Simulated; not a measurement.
# AlGe+ (singlet): PBE, BLYP, r2SCAN, B97M-V, PBE0, B3LYP, wB97M-V, B2PLYP over vertical gaps between states, def2-QZVPP

Aim: run AlGe+ (singlet) with these functionals over vertical gaps between states, and hold them against the top wave-function level at the same points.

Program: an electronic-structure code, Gaussian basis. Level of theory: def2-QZVPP, all electrons in the functionals, frozen cores in the correlation of double hybrids and RPA. These are calculated values, not measurements.

The runs, in order: PBE, BLYP, r2SCAN, B97M-V, PBE0, B3LYP, wB97M-V, B2PLYP, at charge 1, singlet; charge 1, triplet.

4 further runs of the same task are left out: 4 set aside as unsound or not needed.

### 1 The geometry

The geometry is a PBE0/def2-TZVP stationary point (not a proven minimum). No spin-orbit coupling is included. The filled d shell of Ge may be among the frozen orbitals whatever the setting's name suggests; the logs give the count.

2 atoms, charge 1, spin multiplicity 1.

Atoms are counted from 1 here; the program's logs count them from 0.

No contacts short enough for the rule that draws bonds.

No dispersion term is added; B97M-V, wB97M-V hold VV10 nonlocal correlation. B3LYP takes the VWN-RPA correlation.

The geometry shown and the zero of energy belong to the point charge 1, singlet. The yardstick, RCCSD(T), and other wave-function levels (R restricted, U unrestricted, valence and pair active spaces) come from earlier runs.

### 2 PBE, charge 1, singlet

in.yaml reads:

```yaml
crystal:
  periodic: [false, false, false]
  atoms:
    - {symbol: Ge, position_ang: [0.000000, 0.000000, 0.000000]}
    - {symbol: Al, position_ang: [0.000000, 0.000000, 3.129900]}
basis:
  gaussian: {orbitals: "def2-QZVPP.json"}
total_charge: 1
magnetization: {spin_polarized: true, initial_magnetization: 0}
hamiltonian: {xc: {name: PBE}}
output: {orbitals: {seedname: orbitals}}
```

On the command line:

```
> dft run in.yaml --threads 1 --pin off --events-out ev --progress --plain --max-ram 2393MiB
```

Output:

```text
Functional definition: PBE
  name "PBE"
  cite "Perdew, Burke & Ernzerhof, Phys. Rev. Lett. 77, 3865 (1996) doi:10.1103/PhysRevLett.77.3865"
  parent pbe
  parameter kappa = 0.804
  parameter beta = 0.06672455060314922
  exchange = pbe_x(kappa = kappa, mu = beta*pi^2/3)
  correlation = pbe_c(beta = beta)
847 factors; their error is unknown
mean field evaluation 1: about -63094.0799 eV, gradient 9.2e0 eV
mean field evaluation 2: about -63093.2097 eV, gradient 9.0e0 eV
mean field evaluation 4: about -63094.5726 eV, gradient 3.3e0 eV
mean field evaluation 8: about -63092.7098 eV, gradient 9.6e0 eV
mean field evaluation 16: about -63094.6559 eV, gradient 7.6e-5 eV
mean field evaluation 32: about -63094.2416 eV, gradient 1.4e1 eV
mean field evaluation 64: about -63093.7968 eV, gradient 1.6e-2 eV
mean field evaluation 96: about -63095.0204 eV, gradient 1.7e-6 eV
mean field evaluation 128: about -63093.8418 eV, gradient 5.4e-1 eV
mean field evaluation 160: about -63095.0565 eV, gradient 1.1e0 eV
mean field -63095.06923844 eV, -2318.7010271387 hartree, gradient 9.0e-6 eV, S^2 0.913227; 17 other end points of the search recorded, 0 dependent functions left out
reference -63095.06927872 eV, -2318.7010286189 hartree; 22, 22 occupied and 137, 137 virtual orbitals, 847 factors
Total energy: -63095.06927872 eV, -2318.7010286189 hartree
```

Run time: 47 s. Hardware: 1 thread of Arm Neoverse V1, shared host; peak memory 0.34 GiB.

From the report: ⟨S²⟩ of the determinant 0.913 (pure singlet: 0.00). The determinant is far from a pure spin state, so its energy mixes those of several spin states (harmless only where they are near-degenerate, as at dissociation).

### 3 PBE, charge 1, triplet

Edit in.yaml of step 2 so:

```diff
@@ -8,3 +8,3 @@
 total_charge: 1
-magnetization: {spin_polarized: true, initial_magnetization: 0}
+magnetization: {spin_polarized: true, initial_magnetization: 2}
 hamiltonian: {xc: {name: PBE}}
```

Launched as before.

Output:

```text
Functional definition: PBE
  name "PBE"
  cite "Perdew, Burke & Ernzerhof, Phys. Rev. Lett. 77, 3865 (1996) doi:10.1103/PhysRevLett.77.3865"
  parent pbe
  parameter kappa = 0.804
  parameter beta = 0.06672455060314922
  exchange = pbe_x(kappa = kappa, mu = beta*pi^2/3)
  correlation = pbe_c(beta = beta)
847 factors; their error is unknown
mean field evaluation 1: about -63093.9561 eV, gradient 1.1e1 eV
mean field evaluation 2: about -63087.0371 eV, gradient 2.2e1 eV
mean field evaluation 4: about -63095.2329 eV, gradient 1.8e0 eV
mean field evaluation 8: about -63095.2343 eV, gradient 1.2e-1 eV
mean field evaluation 16: about -63095.1525 eV, gradient 3.6e0 eV
mean field evaluation 32: about -63094.6779 eV, gradient 6.1e-4 eV
mean field evaluation 64: about -63094.9699 eV, gradient 1.2e0 eV
mean field -63095.23432297 eV, -2318.7070938835 hartree, gradient 2.7e-5 eV, S^2 2.005646; 8 other end points of the search recorded, 0 dependent functions left out
reference -63095.23436613 eV, -2318.7070954693 hartree; 23, 21 occupied and 136, 138 virtual orbitals, 847 factors
Total energy: -63095.23436613 eV, -2318.7070954693 hartree
```

Wall time 22 s (1 thread of Arm Neoverse V1, shared host); peak memory 0.32 GiB.

From the report: ⟨S²⟩ of the determinant 2.006 (pure triplet: 2.00).

From charge 1, singlet: -0.165 eV.

### 4 BLYP, charge 1, singlet

Edit in.yaml of step 3 so:

```diff
@@ -8,4 +8,3 @@
 total_charge: 1
-magnetization: {spin_polarized: true, initial_magnetization: 2}
-hamiltonian: {xc: {name: PBE}}
-output: {orbitals: {seedname: orbitals}}
+magnetization: {spin_polarized: true, initial_magnetization: 0}
+hamiltonian: {xc: {name: BLYP}}
```

Same command.

Output, cut to the lines that bear on the results:

```text
Functional definition: BLYP
  name "BLYP"
  cite "Becke, Phys. Rev. A 38, 3098 (1988) doi:10.1103/PhysRevA.38.3098"
  cite "Lee, Yang & Parr, Phys. Rev. B 37, 785 (1988) doi:10.1103/PhysRevB.37.785"
[...]
847 factors; their error is unknown
[...]
mean field -63109.58693256 eV, -2319.2345425573 hartree, gradient 5.8e-6 eV, S^2 0.901125; 17 other end points of the search recorded, 0 dependent functions left out
reference -63109.58720628 eV, -2319.2345526162 hartree; 22, 22 occupied and 137, 137 virtual orbitals, 847 factors
Total energy: -63109.58720628 eV, -2319.2345526162 hartree
```

Run time: 55 s. Hardware: 1 thread of Arm Neoverse V1, shared host; peak memory 0.34 GiB.

From the report: ⟨S²⟩ of the determinant 0.901 (pure singlet: 0.00). The determinant is far from a pure spin state, so its energy mixes those of several spin states (harmless only where they are near-degenerate, as at dissociation).

### 5 BLYP, charge 1, triplet

Edit in.yaml of step 4 so:

```diff
@@ -8,3 +8,3 @@
 total_charge: 1
-magnetization: {spin_polarized: true, initial_magnetization: 0}
+magnetization: {spin_polarized: true, initial_magnetization: 2}
 hamiltonian: {xc: {name: BLYP}}
```

The command is unchanged.

Output, cut to the lines that bear on the results:

```text
Functional definition: BLYP
  name "BLYP"
  cite "Becke, Phys. Rev. A 38, 3098 (1988) doi:10.1103/PhysRevA.38.3098"
  cite "Lee, Yang & Parr, Phys. Rev. B 37, 785 (1988) doi:10.1103/PhysRevB.37.785"
[...]
847 factors; their error is unknown
[...]
mean field -63109.69023471 eV, -2319.2383388413 hartree, gradient 1.2e-5 eV, S^2 2.003834; 8 other end points of the search recorded, 0 dependent functions left out
reference -63109.69050943 eV, -2319.2383489368 hartree; 23, 21 occupied and 136, 138 virtual orbitals, 847 factors
Total energy: -63109.69050943 eV, -2319.2383489368 hartree
```

Run time: 24 s. Hardware: 1 thread of Arm Neoverse V1, shared host; peak memory 0.32 GiB.

From the report: ⟨S²⟩ of the determinant 2.004 (pure triplet: 2.00).

From charge 1, singlet: -0.103 eV.

### 6 r2SCAN, charge 1, singlet

Edit in.yaml of step 5 so:

```diff
@@ -8,3 +8,3 @@
 total_charge: 1
-magnetization: {spin_polarized: true, initial_magnetization: 2}
-hamiltonian: {xc: {name: BLYP}}
+magnetization: {spin_polarized: true, initial_magnetization: 0}
+hamiltonian: {xc: {name: r2SCAN}}
```

Launched as before.

Output, cut to the lines that bear on the results:

```text
Functional definition: r2SCAN
  name "r2SCAN"
  cite "Furness, Kaplan, Ning, Perdew & Sun, J. Phys. Chem. Lett. 11, 8208 (2020) doi:10.1021/acs.jpclett.0c02405"
  cite "Furness, Kaplan, Ning, Perdew & Sun, J. Phys. Chem. Lett. 11, 9248 (2020) doi:10.1021/acs.jpclett.0c03077"
  parent r2scan
[...]
847 factors; their error is unknown
[...]
mean field -63105.85173841 eV, -2319.0972767040 hartree, gradient 2.7e-6 eV, S^2 0.969511; 17 other end points of the search recorded, 0 dependent functions left out
reference -63105.85175670 eV, -2319.0972773759 hartree; 22, 22 occupied and 137, 137 virtual orbitals, 847 factors
Total energy: -63105.85175670 eV, -2319.0972773759 hartree
```

Run time: 2.1 min. Hardware: 1 thread of Arm Neoverse V1, shared host; peak memory 0.4 GiB.

From the report: ⟨S²⟩ of the determinant 0.970 (pure singlet: 0.00). The determinant is far from a pure spin state, so its energy mixes those of several spin states (harmless only where they are near-degenerate, as at dissociation).

### 7 r2SCAN, charge 1, triplet

Edit in.yaml of step 6 so:

```diff
@@ -8,3 +8,3 @@
 total_charge: 1
-magnetization: {spin_polarized: true, initial_magnetization: 0}
+magnetization: {spin_polarized: true, initial_magnetization: 2}
 hamiltonian: {xc: {name: r2SCAN}}
```

The command is unchanged.

Output, cut to the lines that bear on the results:

```text
Functional definition: r2SCAN
  name "r2SCAN"
  cite "Furness, Kaplan, Ning, Perdew & Sun, J. Phys. Chem. Lett. 11, 8208 (2020) doi:10.1021/acs.jpclett.0c02405"
  cite "Furness, Kaplan, Ning, Perdew & Sun, J. Phys. Chem. Lett. 11, 9248 (2020) doi:10.1021/acs.jpclett.0c03077"
  parent r2scan
[...]
847 factors; their error is unknown
[...]
mean field -63106.00708717 eV, -2319.1029856654 hartree, gradient 1.5e-5 eV, S^2 2.017591; 6 other end points of the search recorded, 0 dependent functions left out
reference -63106.00710511 eV, -2319.1029863249 hartree; 23, 21 occupied and 136, 138 virtual orbitals, 847 factors
Total energy: -63106.00710511 eV, -2319.1029863249 hartree
```

It took 36 s on 1 thread of Arm Neoverse V1, shared host; peak memory 0.33 GiB.

From the report: ⟨S²⟩ of the determinant 2.018 (pure triplet: 2.00).

From charge 1, singlet: -0.155 eV.

### 8 B97M-V, charge 1, singlet

Edit in.yaml of step 7 so:

```diff
@@ -8,3 +8,3 @@
 total_charge: 1
-magnetization: {spin_polarized: true, initial_magnetization: 2}
-hamiltonian: {xc: {name: r2SCAN}}
+magnetization: {spin_polarized: true, initial_magnetization: 0}
+hamiltonian: {xc: {name: B97M-V}}
```

The command is unchanged.

Output, cut to the lines that bear on the results:

```text
Functional definition: B97M-V
  name "B97M-V"
  cite "Mardirossian & Head-Gordon, J. Chem. Phys. 142, 074111 (2015) doi:10.1063/1.4907719"
  cite "Becke, J. Chem. Phys. 107, 8554 (1997) doi:10.1063/1.475007"
  cite "Vydrov & Van Voorhis, J. Chem. Phys. 133, 244103 (2010) doi:10.1063/1.3521275"
  # Of w^i u^j: cxij and so on, Table III.
[...]
  gx(w, u) = cx00 + cx01*u + cx02*u^2 + (cx10 + cx11*u)*w
  gss(w, u) = css00 + css02*u^2 + css10*w + (css32*w^3 + css42*w^4)*u^2
  gos(w, u) = cos00 + cos01*u + cos03*u^3 + cos10*w + cos32*w^3*u^2
[...]
      + integral(e_c_pw_mod_opposite_spin*gos(b97_w_opposite, b97_u_opposite)) + vv10(b, c)
847 factors; their error is unknown
[...]
mean field -63094.65747372 eV, -2318.6858950644 hartree, gradient 9.5e-6 eV, S^2 0.893957; 17 other end points of the search recorded, 0 dependent functions left out
reference -63094.65753179 eV, -2318.6858971983 hartree; 22, 22 occupied and 137, 137 virtual orbitals, 847 factors
Total energy: -63094.65753179 eV, -2318.6858971983 hartree
```

Run time: 2.7 min. Hardware: 1 thread of Arm Neoverse V1, shared host; peak memory 0.47 GiB.

From the report: ⟨S²⟩ of the determinant 0.894 (pure singlet: 0.00). The determinant is far from a pure spin state, so its energy mixes those of several spin states (harmless only where they are near-degenerate, as at dissociation).

### 9 B97M-V, charge 1, triplet

Edit in.yaml of step 8 so:

```diff
@@ -8,3 +8,3 @@
 total_charge: 1
-magnetization: {spin_polarized: true, initial_magnetization: 0}
+magnetization: {spin_polarized: true, initial_magnetization: 2}
 hamiltonian: {xc: {name: B97M-V}}
```

The command is unchanged.

Output, cut to the lines that bear on the results:

```text
Functional definition: B97M-V
  name "B97M-V"
  cite "Mardirossian & Head-Gordon, J. Chem. Phys. 142, 074111 (2015) doi:10.1063/1.4907719"
  cite "Becke, J. Chem. Phys. 107, 8554 (1997) doi:10.1063/1.475007"
  cite "Vydrov & Van Voorhis, J. Chem. Phys. 133, 244103 (2010) doi:10.1063/1.3521275"
  # Of w^i u^j: cxij and so on, Table III.
[...]
  gx(w, u) = cx00 + cx01*u + cx02*u^2 + (cx10 + cx11*u)*w
  gss(w, u) = css00 + css02*u^2 + css10*w + (css32*w^3 + css42*w^4)*u^2
  gos(w, u) = cos00 + cos01*u + cos03*u^3 + cos10*w + cos32*w^3*u^2
[...]
      + integral(e_c_pw_mod_opposite_spin*gos(b97_w_opposite, b97_u_opposite)) + vv10(b, c)
847 factors; their error is unknown
[...]
mean field -63094.81680146 eV, -2318.6917502508 hartree, gradient 1.4e-5 eV, S^2 2.009566; 7 other end points of the search recorded, 0 dependent functions left out
reference -63094.81686316 eV, -2318.6917525183 hartree; 23, 21 occupied and 136, 138 virtual orbitals, 847 factors
Total energy: -63094.81686316 eV, -2318.6917525183 hartree
```

Wall time 51 s (1 thread of Arm Neoverse V1, shared host); peak memory 0.4 GiB.

From the report: ⟨S²⟩ of the determinant 2.010 (pure triplet: 2.00).

From charge 1, singlet: -0.159 eV.

### 10 PBE0, charge 1, singlet

Edit in.yaml of step 9 so:

```diff
@@ -8,3 +8,4 @@
 total_charge: 1
-magnetization: {spin_polarized: true, initial_magnetization: 2}
-hamiltonian: {xc: {name: B97M-V}}
+magnetization: {spin_polarized: true, initial_magnetization: 0}
+hamiltonian: {xc: {name: PBE0}}
+output: {orbitals: {seedname: orbitals}}
```

Launched as before.

Output, cut to the lines that bear on the results:

```text
Functional definition: PBE0
  name "PBE0"
  cite "Adamo & Barone, J. Chem. Phys. 110, 6158 (1999) doi:10.1063/1.478522"
  cite "Perdew, Burke & Ernzerhof, Phys. Rev. Lett. 77, 3865 (1996) doi:10.1103/PhysRevLett.77.3865"
  parent pbe
[...]
949 factors; their error is unknown
[...]
mean field -63096.85883291 eV, -2318.7667935223 hartree, gradient 9.6e-6 eV, S^2 0.914500; 9 other end points of the search recorded, 0 dependent functions left out
reference -63096.85886313 eV, -2318.7667946328 hartree; 22, 22 occupied and 137, 137 virtual orbitals, 949 factors
Total energy: -63096.85886313 eV, -2318.7667946328 hartree
```

Run time: 50 s. Hardware: 1 thread of Arm Neoverse V1, shared host; peak memory 0.53 GiB.

From the report: ⟨S²⟩ of the determinant 0.915 (pure singlet: 0.00). The determinant is far from a pure spin state, so its energy mixes those of several spin states (harmless only where they are near-degenerate, as at dissociation).

(Part 1 of 2 ends here.)
